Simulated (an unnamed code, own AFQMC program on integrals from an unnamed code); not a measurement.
# WSi (triplet): AFQMC on the coupled-cluster ladder at distance W1–Si2 = 4.163 Å, def2-SVP, part 2 of 2

unnamed code, Gaussian basis, and an in-house AFQMC program on its integrals; all values are calculated; def2-SVP, frozen cores. The steps go on from the part before.

**9. Phaseless AFQMC, CISD trial on UHF**

It reads the integrals that the CCSD(T) run on this determinant wrote.

Launch:

```bash
afqmc ham --method phaseless --trial cisd --walkers 60 --populations 1 --least-time 40 --time-step 0.005 --steps-per-block 50 --equilibration-blocks 40 --max-blocks 300 --target-error 0.00076 --factor-cut 1e-05 --start spin_pure --seed 7502 --release-times 0.24,0.6,1.2,2,3,4.2 --release-step 0.04 --release-every 4 --taylor-order 6
```

Standard output:

```text
orbitals 41  electrons 6 4  factors 303 of 483
reference energy -355.07252398 Eh
CCSD correlation -0.13963770 Eh in 27 cycles, weight of the determinant in the CISD state 0.8450
energy of the start -355.209583 Eh
 block  time / (1/Eh)  mean weight  energy / Eh
     1     0.250  1.0003  -355.208897
     2     0.500  0.9996  -355.209402
     3     0.750  0.9994  -355.210981
     4     1.000  0.9988  -355.213642
     5     1.250  1.0015  -355.214119
     6     1.500  1.0005  -355.215704
     7     1.750  0.9995  -355.215538
     8     2.000  1.0012  -355.214848
     9     2.250  1.0014  -355.216739
    10     2.500  0.9994  -355.215026
    11     2.750  1.0000  -355.215980
    16     4.000  1.0000  -355.216857
    21     5.250  1.0012  -355.219022
    26     6.500  1.0014  -355.214681
    31     7.750  0.9983  -355.218472
    36     9.000  1.0006  -355.216933
    41    10.250  0.9995  -355.215218
    46    11.500  1.0006  -355.215995
    51    12.750  0.9979  -355.214734
    56    14.000  1.0025  -355.217454
    61    15.250  1.0004  -355.215590
    66    16.500  1.0008  -355.216474
    71    17.750  1.0016  -355.215433
    76    19.000  1.0001  -355.219311
    81    20.250  1.0015  -355.213486
    86    21.500  1.0000  -355.212618
    91    22.750  1.0018  -355.212992
    96    24.000  0.9999  -355.216488
   101    25.250  0.9999  -355.208787
   106    26.500  0.9985  -355.218717
   111    27.750  1.0008  -355.213115
   116    29.000  1.0011  -355.213519
   121    30.250  0.9998  -355.211062
   126    31.500  1.0022  -355.216015
   131    32.750  1.0012  -355.224731
   136    34.000  0.9990  -355.215619
   141    35.250  0.9987  -355.214853
   146    36.500  0.9973  -355.218008
   151    37.750  1.0015  -355.222253
   156    39.000  1.0038  -355.212155
   161    40.250  1.0001  -355.216180
   166    41.500  1.0030  -355.215295
   171    42.750  0.9979  -355.215583
   176    44.000  1.0019  -355.216331
   181    45.250  1.0019  -355.216500
   186    46.500  1.0015  -355.214072
   191    47.750  1.0006  -355.215534
   196    49.000  1.0013  -355.208280
blocks merged  error / Eh  count
     1  0.000203  160
     2  0.000252  80
     4  0.000297  40
     8  0.000326  20
    16  0.000301  10
released: time / (1/Eh)  energy / Eh  error  mean overlap
  0.24  -355.215833  0.000371  0.9856
  0.60  -355.215716  0.000434  0.9987
  1.20  -355.216741  0.000493  0.9985
  2.00  -355.216919  0.000678  1.0193
  3.00  -355.218365  0.000852  0.9845
  4.20  -355.217832  0.001337  1.0180
energy -355.215650 +/- 0.000326 Eh
```

Hardware: 1 thread of Arm Neoverse V2, shared host.

Energy -9665.9102 ± 0.0089 eV. Caveats: constraint bias not in the error; no end.

**10. Phaseless AFQMC, single-determinant trial on UHF**

It reads the integrals that the CCSD(T) run on this determinant wrote.

Launch:

```bash
afqmc ham --method phaseless --trial hf --walkers 120 --populations 1 --least-time 40 --time-step 0.005 --steps-per-block 20 --equilibration-blocks 160 --max-blocks 600 --target-error 0.00228 --factor-cut 1e-05 --start spin_pure --seed 6975 --taylor-order 6
```

Standard output:

```text
orbitals 41  electrons 6 4  factors 303 of 483
reference energy -355.07252398 Eh
CCSD correlation -0.13963770 Eh in 27 cycles, weight of the determinant in the CISD state 0.8450
energy of the start -355.073739 Eh
 block  time / (1/Eh)  mean weight  energy / Eh
     1     0.100  1.0007  -355.094540
     2     0.200  1.0013  -355.109291
     3     0.300  1.0012  -355.121534
     4     0.400  1.0005  -355.131687
     5     0.500  1.0006  -355.140510
     6     0.600  1.0003  -355.149320
     7     0.700  1.0001  -355.165131
     8     0.800  1.0010  -355.165779
     9     0.900  1.0016  -355.176449
    10     1.000  1.0002  -355.176031
    15     1.500  1.0005  -355.201111
    29     2.900  0.9990  -355.199424
    43     4.300  0.9991  -355.205200
    57     5.700  1.0001  -355.212222
    71     7.100  1.0000  -355.208162
    85     8.500  1.0006  -355.203177
    99     9.900  1.0002  -355.217026
   113    11.300  0.9987  -355.210866
   127    12.700  1.0015  -355.226291
   141    14.100  1.0005  -355.221800
   155    15.500  1.0003  -355.205734
   169    16.900  1.0006  -355.216512
   183    18.300  0.9992  -355.207564
   197    19.700  1.0008  -355.190323
   211    21.100  0.9976  -355.206194
   225    22.500  0.9994  -355.203334
   239    23.900  0.9989  -355.210751
   253    25.300  1.0017  -355.197952
   267    26.700  1.0004  -355.210361
   281    28.100  1.0003  -355.228403
   295    29.500  0.9992  -355.208141
   309    30.900  0.9992  -355.215355
   323    32.300  0.9996  -355.202519
   337    33.700  1.0003  -355.219275
   351    35.100  1.0010  -355.209737
   365    36.500  1.0004  -355.220713
   379    37.900  0.9996  -355.223581
   393    39.300  0.9990  -355.222999
   407    40.700  1.0014  -355.202984
   421    42.100  1.0004  -355.203113
   435    43.500  0.9996  -355.190281
   449    44.900  1.0004  -355.207073
   463    46.300  0.9993  -355.214135
   477    47.700  1.0000  -355.198038
   491    49.100  0.9993  -355.195931
   505    50.500  0.9992  -355.202076
   519    51.900  1.0014  -355.201530
   533    53.300  1.0002  -355.191338
   547    54.700  1.0006  -355.194202
blocks merged  error / Eh  count
     1  0.000532  400
     2  0.000706  200
     4  0.000901  100
     8  0.001141  50
    16  0.001246  25
    32  0.001542  12
energy -355.207648 +/- 0.001246 Eh
```

Hardware: 1 thread of Arm Neoverse V2, shared host.

Energy -9665.6925 ± 0.0339 eV. Caveats: constraint bias not in the error; no end. The error still grows with block length (0.0310 to 0.0420 eV), so the bar may be too small.

**11. CCSD(T) on ROHF**

Input file in.yaml:

```yaml
crystal:
  periodic: [false, false, false]
  atoms:
    - {symbol: W, position_ang: [0.000000, 0.000000, 0.000000]}
    - {symbol: Si, position_ang: [0.000000, 0.000000, 4.163000]}
basis:
  gaussian: {orbitals: def2-SVP}
magnetization: {spin_polarized: false, initial_magnetization: 2}
correlation: {method: ccsd_t, electrons: outside_noble_gas, hamiltonian_folder: ham}
```

Launch:

```bash
dft run in.yaml --threads 1 --pin off --events-out ev --progress --plain --max-ram 1382MiB
```

Standard output, cut to the lines that bear on the results:

```text
Functional definition: HF
  name "HF"
  cite "Fock, Z. Phys. 61, 126 (1930) doi:10.1007/BF01340294"
  parent pbe
[...]
483 factors; integrals over basis functions are off by at most 3.1e-4 eV
[...]
mean field -9658.56374057 eV, -354.9456706565 hartree, gradient 1.2e-6 eV, S^2 2.000000; 102 other end points of the search recorded, 0 dependent functions left out
[...]
determinant -9658.56374057 eV, -354.9456706565 hartree, with singles and doubles -9663.26003252 eV, -355.1182562023 hartree
determinant -9658.52735366 eV, -354.9443334619 hartree, with singles and doubles -9663.21985741 eV, -355.1167797943 hartree
determinant -9658.48078940 eV, -354.9426222569 hartree, with singles and doubles -9663.19487578 eV, -355.1158617360 hartree
determinant -9658.46069217 eV, -354.9418836976 hartree, with singles and doubles -9663.17564890 eV, -355.1151551613 hartree
[...]
determinant -9657.80626344 eV, -354.9178338851 hartree, with singles and doubles -9662.75300809 eV, -355.0996233979 hartree
determinant -9653.17346483 eV, -354.7475816765 hartree, with singles and doubles -9665.60092813 eV, -355.2042825290 hartree
unrestricted determinant -9662.01559526 eV, -355.0725239764 hartree, S^2 4.3637
9 core orbitals not correlated: weight in the atoms' cores, before any rotation towards them, 1.000 or more for the frozen orbitals, at most 0.000 for the correlated occupied ones
reference -9653.17346483 eV, -354.7475816765 hartree; 6, 4 occupied and 35, 37 virtual orbitals, 483 factors
second order -13.28951045 eV of doubles, -0.07543250 eV of singles
cycle   1  -12.42746035 eV  change    3.0e-6 eV  update   1.7e-6
cycle   2  -12.42746026 eV  change    8.4e-8 eV  update   1.4e-6
perturbative correction -0.30712130 eV, -0.0112864995 hartree
WARN: these amplitudes may be one of several solutions (largest doubles amplitude 0.12, level shift 6.76 eV)
Total energy: -9665.90804639 eV, -355.2155689170 hartree
```

Wall time 4.6 min (1 thread of Arm Neoverse V2, shared host).

From the report: correlation -12.7346 eV; T1 0.431; largest double amplitude 0.12. The report flags that the cluster equations may have other roots.

This run also writes the integrals to the folder ham.

**12. Phaseless AFQMC, CISD trial on ROHF**

It reads the integrals that the CCSD(T) run on this determinant wrote.

Launch:

```bash
afqmc ham --method phaseless --trial cisd --walkers 60 --populations 1 --least-time 40 --time-step 0.005 --steps-per-block 50 --equilibration-blocks 40 --max-blocks 300 --target-error 0.00076 --factor-cut 1e-05 --start spin_pure --seed 7502 --release-times 0.24,0.6,1.2,2,3,4.2 --release-step 0.04 --release-every 4 --taylor-order 6
```

Standard output:

```text
orbitals 41  electrons 6 4  factors 303 of 483
reference energy -354.74758168 Eh
CCSD correlation -0.45670034 Eh in 38 cycles, weight of the determinant in the CISD state 0.0978
energy of the start -355.204279 Eh
 block  time / (1/Eh)  mean weight  energy / Eh
     1     0.250  1.0004  -355.177041
     2     0.500  0.9991  -355.153703
     3     0.750  0.9986  -355.142985
     4     1.000  0.9992  -355.157834
     5     1.250  1.0010  -355.150462
     6     1.500  1.0014  -355.153821
     7     1.750  0.9994  -355.166185
     8     2.000  1.0015  -355.177597
     9     2.250  1.0014  -355.175904
    10     2.500  1.0045  -355.378722
    17     4.250  0.9994  -355.185851
    25     6.250  0.9976  -355.181356
    33     8.250  0.9978  -355.187403
    41    10.250  0.9996  -355.162609
    49    12.250  1.0006  -355.163557
    57    14.250  0.9987  -355.161183
    65    16.250  1.0003  -355.169368
    73    18.250  0.9985  -355.172273
    81    20.250  1.0007  -355.162336
    89    22.250  1.0003  -355.109169
    97    24.250  1.0006  -355.140451
   105    26.250  1.0005  -355.150165
   113    28.250  0.9986  -355.137390
   121    30.250  0.9971  -355.155020
   129    32.250  0.9992  -355.139708
   137    34.250  0.9993  -355.124931
   145    36.250  1.0005  -355.164240
   153    38.250  1.0010  -355.167189
   161    40.250  0.9996  -355.108378
   169    42.250  1.0029  -355.168289
   177    44.250  0.9977  -355.128620
   185    46.250  0.9978  -355.075562
   193    48.250  1.0028  -355.161850
   201    50.250  1.0006  -355.159132
   209    52.250  1.0000  -355.158748
   217    54.250  0.9997  -355.135416
   225    56.250  0.9993  -355.123787
   233    58.250  1.0007  -355.117335
   241    60.250  0.9997  -355.115387
   249    62.250  1.0041  -355.167447
   257    64.250  1.0022  -355.144698
   265    66.250  1.0009  -355.112804
   273    68.250  0.9987  -355.119032
   281    70.250  1.0024  -355.106352
   289    72.250  0.9952  -355.116361
   297    74.250  0.9995  -355.107521
   305    76.250  1.0013  -355.124570
   313    78.250  0.9929  -355.086079
   321    80.250  1.0006  -355.126050
   329    82.250  1.0020  -355.150227
   337    84.250  1.0037  -355.156524
blocks merged  error / Eh  count
     1  0.001617  300
     2  0.002018  150
     4  0.002424  75
     8  0.003010  37
    16  0.003729  18
    32  0.004959  9
released: time / (1/Eh)  energy / Eh  error  mean overlap
  0.24  -355.154506  0.004912  0.9938
  0.60  -355.156630  0.004672  1.0050
  1.20  -355.173890  0.005848  1.0295
  2.00  -355.185208  0.006963  1.0691
  3.00  -355.205487  0.015873  1.0577
  4.20  -355.181784  0.029519  1.2014
energy -355.143735 +/- 0.003729 Eh
```

Energy -9663.9534 ± 0.1015 eV. The run doesn't count as converged. Caveats: constraint bias not in the error; error above the target; other roots. The error still grows with block length (0.0819 to 0.1349 eV), so the bar may be too small.

**13. All levels side by side**

On the UHF determinant, counted from CCSDT(Q) (a yardstick, not exact):

| level | energy (eV) | from CCSDT(Q) (meV) | statistical error (meV) |
| --- | --- | --- | --- |
| HF | -9662.0156 | +3896.1 |  |
| MP2 | -9664.9718 | +939.9 |  |
| CCSD | -9665.8153 | +96.3 |  |
| CCSD(T) | -9665.9378 | -26.2 |  |
| CCSDT(Q) | -9665.9116 | 0.0 |  |
| Phaseless AFQMC, CISD trial, step 0.005, 60 walkers | -9665.9102 | +1.4 | 8.9 |
| Phaseless AFQMC, single-determinant trial, step 0.005, 120 walkers | -9665.6925 | +219.1 | 33.9 |

The functionals' totals stand on their own zeros and serve differences with other points: PBE -9689.460 eV; r2SCAN -9692.926 eV; PBE0 -9689.060 eV; B3LYP -9693.818 eV; wB97M-V -9689.687 eV; B2PLYP -9683.663 eV.

**14. Results**

The summary covers parts 1 to 2.

| quantity | value |
| --- | --- |
| CCSD(T) on UHF from CCSDT(Q) | -26.2 meV |
| Phaseless AFQMC, CISD trial on UHF from CCSDT(Q) | +1.4 ± 8.9 meV |
| Phaseless AFQMC, single-determinant trial on UHF from CCSDT(Q) | +219.1 ± 33.9 meV |

In words: On UHF the phaseless walk with the CISD trial lies +1.4 meV from CCSDT(Q), within three error bars. A single-determinant trial moves the result by +217.7 meV. Error bars are statistical and leave out the constraint, the time step and what remains of the start. W carries a core potential, and spin-orbit coupling is left out.
